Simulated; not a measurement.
**C₂H₇ClGe: a spread of methods and bases**

Aim: run C₂H₇ClGe under a spread of inputs, and see what each costs and gives.

Method: the settings change from run to run; program: unnamed code, Gaussian basis.

### 1 The relaxed structure

The structure was relaxed beforehand with PBE0-D4 in a triple-zeta def2 set.

11 atoms, charge 0, spin multiplicity 1.

Atoms are counted from 1 here; the program's logs count them from 0.

Bond lengths: C1–Ge2 1.942 Å, C1–H5 1.091 Å, C1–H6 1.092 Å, C1–H7 1.090 Å, Ge2–C3 1.942 Å, Ge2–Cl4 2.173 Å, Ge2–H8 1.540 Å, C3–H9 1.091 Å, C3–H10 1.092 Å, C3–H11 1.090 Å. Angles: Ge2–C1–H5 109.8°, Ge2–C1–H6 110.1°, Ge2–C1–H7 110.2°, H5–C1–H6 109.0°, H5–C1–H7 108.9°, H6–C1–H7 108.9°, C1–Ge2–C3 113.3°, C1–Ge2–Cl4 106.7°, C1–Ge2–H8 112.1°, C3–Ge2–Cl4 106.7°, C3–Ge2–H8 112.0°, Cl4–Ge2–H8 105.4°, Ge2–C3–H9 109.8°, Ge2–C3–H10 110.1°, Ge2–C3–H11 110.2°, H9–C3–H10 109.0°, H9–C3–H11 108.9°, H10–C3–H11 108.9°.

### 2 r2SCANh/def2-SVP

Options: D3(BJ) with three-body dispersion, the search for lower states set to full.

The input, in.yaml:

```yaml
crystal:
  periodic: [false, false, false]
  atoms:
    - {symbol: C, position_ang: [-0.978708, 1.330943, -0.154887]}
    - {symbol: Ge, position_ang: [-0.433930, -0.532593, -0.095817]}
    - {symbol: C, position_ang: [1.410764, -0.776159, 0.461690]}
    - {symbol: Cl, position_ang: [-0.577263, -1.289602, -2.127890]}
    - {symbol: H, position_ang: [-0.308869, 1.891142, -0.808164]}
    - {symbol: H, position_ang: [-0.941298, 1.763991, 0.846832]}
    - {symbol: H, position_ang: [-1.995774, 1.413322, -0.537949]}
    - {symbol: H, position_ang: [-1.406169, -1.393093, 0.731733]}
    - {symbol: H, position_ang: [2.072641, -0.207080, -0.192023]}
    - {symbol: H, position_ang: [1.540774, -0.427634, 1.488339]}
    - {symbol: H, position_ang: [1.683334, -1.830137, 0.408937]}
basis:
  gaussian: {orbitals: def2-SVP}
hamiltonian: {xc: {name: r2SCANh}, dispersion: d3bjatm}
scf: {lower_state_search: full}
```

The run is started by

```sh
$ dft run in.yaml --threads 4 --pin off --events-out ev --progress --plain --max-ram 10444MiB
```

Output:

```text
Functional definition: r2SCANh
  name "r2SCANh"
  cite "Bursch, Neugebauer, Ehlert & Grimme, J. Chem. Phys. 156, 134105 (2022) doi:10.1063/5.0086040"
  cite "Furness, Kaplan, Ning, Perdew & Sun, J. Phys. Chem. Lett. 11, 8208 (2020) doi:10.1021/acs.jpclett.0c02405"
  cite "Furness, Kaplan, Ning, Perdew & Sun, J. Phys. Chem. Lett. 11, 9248 (2020) doi:10.1021/acs.jpclett.0c03077"
  parent r2scan
  parameter a = 0.1
  parameter k0 = 0.174
  parameter k1 = 0.065
  parameter a1 = 4.9479
  exchange = (1 - a)*r2scan_x(k0 = k0, k1 = k1, a1 = a1) + a*exact_x
  correlation = r2scan_c
1131 factors; integrals over basis functions are off by at most 1.2e-3 eV
mean field evaluation 1: about -71207.1601 eV, gradient 6.0e1 eV
mean field evaluation 2: about -71207.2126 eV, gradient 6.0e1 eV
mean field evaluation 4: about -71215.5274 eV, gradient 5.1e0 eV
mean field evaluation 8: about -71215.5927 eV, gradient 1.2e-1 eV
mean field evaluation 16: about -71215.5928 eV, gradient 5.4e-5 eV
mean field -71215.59278297 eV, -2617.1247631118 hartree, gradient 5.4e-5 eV, S^2 0.000000; 0 other end points of the search recorded, 0 dependent functions left out
reference -71215.59279174 eV, -2617.1247634340 hartree; 34, 34 occupied and 79, 79 virtual orbitals, 1131 factors
Total energy: -71215.66443436 eV, -2617.1273962518 hartree
```

Wall time 2.2 s (4 threads of Arm Neoverse V2, shared host).

### 3 PBEsol/x2c-TZVPPall

Set apart from the defaults: D3(BJ) with three-body dispersion.

in.yaml: that of step 2 with these lines changed.

```diff
@@ -15,4 +15,4 @@
 basis:
-  gaussian: {orbitals: def2-SVP}
-hamiltonian: {xc: {name: r2SCANh}, dispersion: d3bjatm}
-scf: {lower_state_search: full}
+  gaussian: {orbitals: x2c-TZVPPall}
+hamiltonian: {xc: {name: PBEsol}, dispersion: d3bjatm}
+output: {forces: true}
```

The command is unchanged.

Output:

```text
Functional definition: PBEsol
  name "PBEsol"
  cite "Perdew et al., Phys. Rev. Lett. 100, 136406 (2008) doi:10.1103/PhysRevLett.100.136406"
  cite "Perdew, Burke & Ernzerhof, Phys. Rev. Lett. 77, 3865 (1996) doi:10.1103/PhysRevLett.77.3865"
  parent pbesol
  exchange = pbesol_x
  correlation = pbesol_c
1450 factors; their error is unknown
mean field evaluation 1: about -71761.0718 eV, gradient 8.9e1 eV
mean field evaluation 2: about -71736.7770 eV, gradient 1.2e2 eV
mean field evaluation 4: about -71777.1202 eV, gradient 8.2e0 eV
mean field evaluation 8: about -71777.2682 eV, gradient 1.6e-1 eV
mean field evaluation 16: about -71777.2471 eV, gradient 3.3e-4 eV
mean field -71777.24708373 eV, -2637.7651779618 hartree, gradient 6.3e-5 eV, S^2 0.000000; 0 other end points of the search recorded, 0 dependent functions left out
the calculation of the forces begins
reference -71777.24712619 eV, -2637.7651795218 hartree; 34, 34 occupied and 216, 216 virtual orbitals, 1450 factors
Total energy: -71777.34630433 eV, -2637.7688242514 hartree
Relativity: scalar
Atom 0 at    -0.978708     1.330943    -0.154887 Å, force     0.078182    -0.264321    -0.000735 eV/Å
Atom 1 at    -0.433930    -0.532593    -0.095817 Å, force     0.074098     0.103449     0.066314 eV/Å
Atom 2 at     1.410764    -0.776159     0.461690 Å, force    -0.259158     0.033245    -0.087582 eV/Å
Atom 3 at    -0.577263    -1.289602    -2.127890 Å, force    -0.003407    -0.016325    -0.042528 eV/Å
Atom 4 at    -0.308869     1.891142    -0.808164 Å, force     0.194095     0.123892    -0.181776 eV/Å
Atom 5 at    -0.941298     1.763991     0.846832 Å, force     0.019869     0.086436     0.282081 eV/Å
Atom 6 at    -1.995774     1.413322    -0.537949 Å, force    -0.274223    -0.010057    -0.107263 eV/Å
Atom 7 at    -1.406169    -1.393093     0.731733 Å, force    -0.028042    -0.028286     0.011923 eV/Å
Atom 8 at     2.072641    -0.207080    -0.192023 Å, force     0.152905     0.160599    -0.192133 eV/Å
Atom 9 at     1.540774    -0.427634     1.488339 Å, force     0.001938     0.101597     0.277575 eV/Å
Atom 10 at     1.683334    -1.830137     0.408937 Å, force     0.043743    -0.290228    -0.025876 eV/Å
Dipole moment:     0.136016     0.285057     0.447135 e Å
```

Run time: 2.6 s. Hardware: 4 threads of Arm Neoverse V2, shared host.

Largest force 0.296 eV/Å, dipole 2.63 D.

### 4 B97/cc-pVTZ

in.yaml: that of step 3 with these lines changed.

```diff
@@ -15,4 +15,4 @@
 basis:
-  gaussian: {orbitals: x2c-TZVPPall}
-hamiltonian: {xc: {name: PBEsol}, dispersion: d3bjatm}
+  gaussian: {orbitals: cc-pVTZ}
+hamiltonian: {xc: {name: B97}}
 output: {forces: true}
```

Launched as before.

Output:

```text
Functional definition: B97
  name "B97"
  cite "Becke, J. Chem. Phys. 107, 8554 (1997) doi:10.1063/1.475007"
  parameter cx = 0.1943
  parameter cx0 = 0.8094
  parameter cx1 = 0.5073
  parameter cx2 = 0.7481
  parameter css0 = 0.1737
  parameter css1 = 2.3487
  parameter css2 = -2.4868
  parameter cos0 = 0.9454
  parameter cos1 = 0.7471
  parameter cos2 = -4.5961
  exchange = spin_sum(e_x_unif_s*poly(b97_u_x, cx0, cx1, cx2)) + cx*exact_x
  correlation = spin_sum(e_c_pw_same_spin*poly(b97_u_same, css0, css1, css2))
      + integral(e_c_pw_opposite_spin*poly(b97_u_opposite, cos0, cos1, cos2))
1443 factors; their error is unknown
mean field evaluation 1: about -71217.8003 eV, gradient 6.9e1 eV
mean field evaluation 2: about -71212.2326 eV, gradient 7.9e1 eV
mean field evaluation 4: about -71228.1059 eV, gradient 2.7e0 eV
mean field evaluation 8: about -71228.1153 eV, gradient 3.5e-2 eV
mean field evaluation 16: about -71228.3193 eV, gradient 1.5e-4 eV
mean field -71228.31934954 eV, -2617.5924558068 hartree, gradient 2.2e-5 eV, S^2 0.000000; 0 other end points of the search recorded, 0 dependent functions left out
the calculation of the forces begins
reference -71228.31937623 eV, -2617.5924567875 hartree; 34, 34 occupied and 201, 201 virtual orbitals, 1443 factors
Total energy: -71228.31937623 eV, -2617.5924567875 hartree
Atom 0 at    -0.978708     1.330943    -0.154887 Å, force    -0.065975     0.187539     0.003489 eV/Å
Atom 1 at    -0.433930    -0.532593    -0.095817 Å, force    -0.103613    -0.060647     0.194252 eV/Å
Atom 2 at     1.410764    -0.776159     0.461690 Å, force     0.183933    -0.032861     0.068229 eV/Å
Atom 3 at    -0.577263    -1.289602    -2.127890 Å, force    -0.036738    -0.138534    -0.331065 eV/Å
Atom 4 at    -0.308869     1.891142    -0.808164 Å, force     0.010400     0.029333    -0.014067 eV/Å
Atom 5 at    -0.941298     1.763991     0.846832 Å, force    -0.005096     0.027529     0.027919 eV/Å
Atom 6 at    -1.995774     1.413322    -0.537949 Å, force    -0.028743     0.019310    -0.007308 eV/Å
Atom 7 at    -1.406169    -1.393093     0.731733 Å, force    -0.027210    -0.022800     0.027437 eV/Å
Atom 8 at     2.072641    -0.207080    -0.192023 Å, force     0.031070     0.011001    -0.008895 eV/Å
Atom 9 at     1.540774    -0.427634     1.488339 Å, force     0.019013     0.006393     0.034000 eV/Å
Atom 10 at     1.683334    -1.830137     0.408937 Å, force     0.022959    -0.026265     0.006009 eV/Å
Dipole moment:     0.133782     0.286578     0.460996 e Å
```

It took 7.5 s on 4 threads of Arm Neoverse V2, shared host; peak memory 0.77 GiB.

Largest force 0.361 eV/Å, dipole 2.69 D.

### 5 CCSD/def2-mTZVP

Options: the search for lower states set to full.

in.yaml: that of step 4 with these lines changed.

```diff
@@ -15,4 +15,5 @@
 basis:
-  gaussian: {orbitals: cc-pVTZ}
-hamiltonian: {xc: {name: B97}}
-output: {forces: true}
+  gaussian: {orbitals: def2-mTZVP}
+hamiltonian: {xc: {name: HF}}
+correlation: {method: ccsd}
+scf: {lower_state_search: full}
```

Same command.

Output:

```text
Functional definition: HF
  name "HF"
  cite "Fock, Z. Phys. 61, 126 (1930) doi:10.1007/BF01340294"
  parent pbe
  exchange = exact_x
  correlation = 0
1128 factors; integrals over basis functions are off by at most 1.1e-3 eV
mean field evaluation 1: about -71148.3907 eV, gradient 3.3e1 eV
mean field evaluation 2: about -71148.3909 eV, gradient 3.3e1 eV
mean field evaluation 4: about -71151.2677 eV, gradient 3.5e0 eV
mean field evaluation 8: about -71151.3027 eV, gradient 1.5e-4 eV
mean field evaluation 16: about -71151.3043 eV, gradient 1.8e-1 eV
mean field -71151.30265628 eV, -2614.7621445331 hartree, gradient 1.5e-6 eV, S^2 0.000000; 0 other end points of the search recorded, 0 dependent functions left out
16 core orbitals not correlated: weight in the atoms' cores, before any rotation towards them, 1.000 or more for the frozen orbitals, at most 0.000 for the correlated occupied ones
reference -71151.30265628 eV, -2614.7621445331 hartree; 18, 18 occupied and 83, 83 virtual orbitals, 1128 factors
second order -16.93592247 eV of doubles, -0.00000000 eV of singles
cycle   1  -17.51756627 eV  change   -5.8e-1 eV  update   9.3e-2
cycle   2  -18.05311496 eV  change   -5.4e-1 eV  update   2.7e-2
cycle   3  -18.11886083 eV  change   -6.6e-2 eV  update   1.0e-2
cycle   4  -18.12004347 eV  change   -1.2e-3 eV  update   2.2e-3
cycle   5  -18.12020543 eV  change   -1.6e-4 eV  update   6.6e-4
cycle   6  -18.12009036 eV  change    1.2e-4 eV  update   1.7e-4
cycle   7  -18.12013701 eV  change   -4.7e-5 eV  update   5.0e-5
cycle   8  -18.12015451 eV  change   -1.8e-5 eV  update   1.6e-5
Total energy: -71169.42281079 eV, -2615.4280479292 hartree
```

It took 3.4 s on 4 threads of Arm Neoverse V2, shared host; peak memory 0.6 GiB.

T1 0.010.

### 6 HF/x2c-TZVPPall

This run has charge +1, multiplicity 2, the search for lower states set to full.

in.yaml: that of step 5 with these lines changed.

```diff
@@ -15,5 +15,6 @@
 basis:
-  gaussian: {orbitals: def2-mTZVP}
+  gaussian: {orbitals: x2c-TZVPPall}
+total_charge: 1
+magnetization: {spin_polarized: true, initial_magnetization: 1}
 hamiltonian: {xc: {name: HF}}
-correlation: {method: ccsd}
 scf: {lower_state_search: full}
```

Launched as before.

Output:

```text
Functional definition: HF
  name "HF"
  cite "Fock, Z. Phys. 61, 126 (1930) doi:10.1007/BF01340294"
  parent pbe
  exchange = exact_x
  correlation = 0
1711 factors; their error is unknown
mean field evaluation 1: about -71766.1198 eV, gradient 3.0e1 eV
mean field evaluation 2: about -71770.0721 eV, gradient 1.5e1 eV
mean field evaluation 4: about -71771.1968 eV, gradient 1.9e0 eV
mean field evaluation 8: about -71771.1470 eV, gradient 1.1e0 eV
mean field evaluation 16: about -71772.5299 eV, gradient 1.8e-3 eV
mean field evaluation 32: about -71772.5551 eV, gradient 1.6e-5 eV
mean field evaluation 64: about -71772.5301 eV, gradient 6.0e-2 eV
mean field evaluation 96: about -71772.5304 eV, gradient 3.3e-2 eV
mean field evaluation 128: about -71770.7861 eV, gradient 6.5e0 eV
mean field evaluation 160: about -71772.5403 eV, gradient 6.9e-2 eV
mean field evaluation 192: about -71771.7856 eV, gradient 3.5e-1 eV
mean field evaluation 224: about -71772.1111 eV, gradient 8.8e0 eV
mean field evaluation 256: about -71772.5306 eV, gradient 1.0e-2 eV
mean field evaluation 288: about -71772.5374 eV, gradient 4.9e-2 eV
mean field -71772.55508768 eV, -2637.5927502871 hartree, gradient 2.2e-6 eV, S^2 0.764011; 5 other end points of the search recorded, 0 dependent functions left out
reference -71772.55508768 eV, -2637.5927502871 hartree; 34, 33 occupied and 216, 217 virtual orbitals, 1711 factors
Total energy: -71772.55508768 eV, -2637.5927502871 hartree
Relativity: scalar
```

Wall time 51 s (4 threads of Arm Neoverse V2, shared host); peak memory 1.3 GiB.

⟨S²⟩ 0.764.

(Part 1 of 2 ends here.)
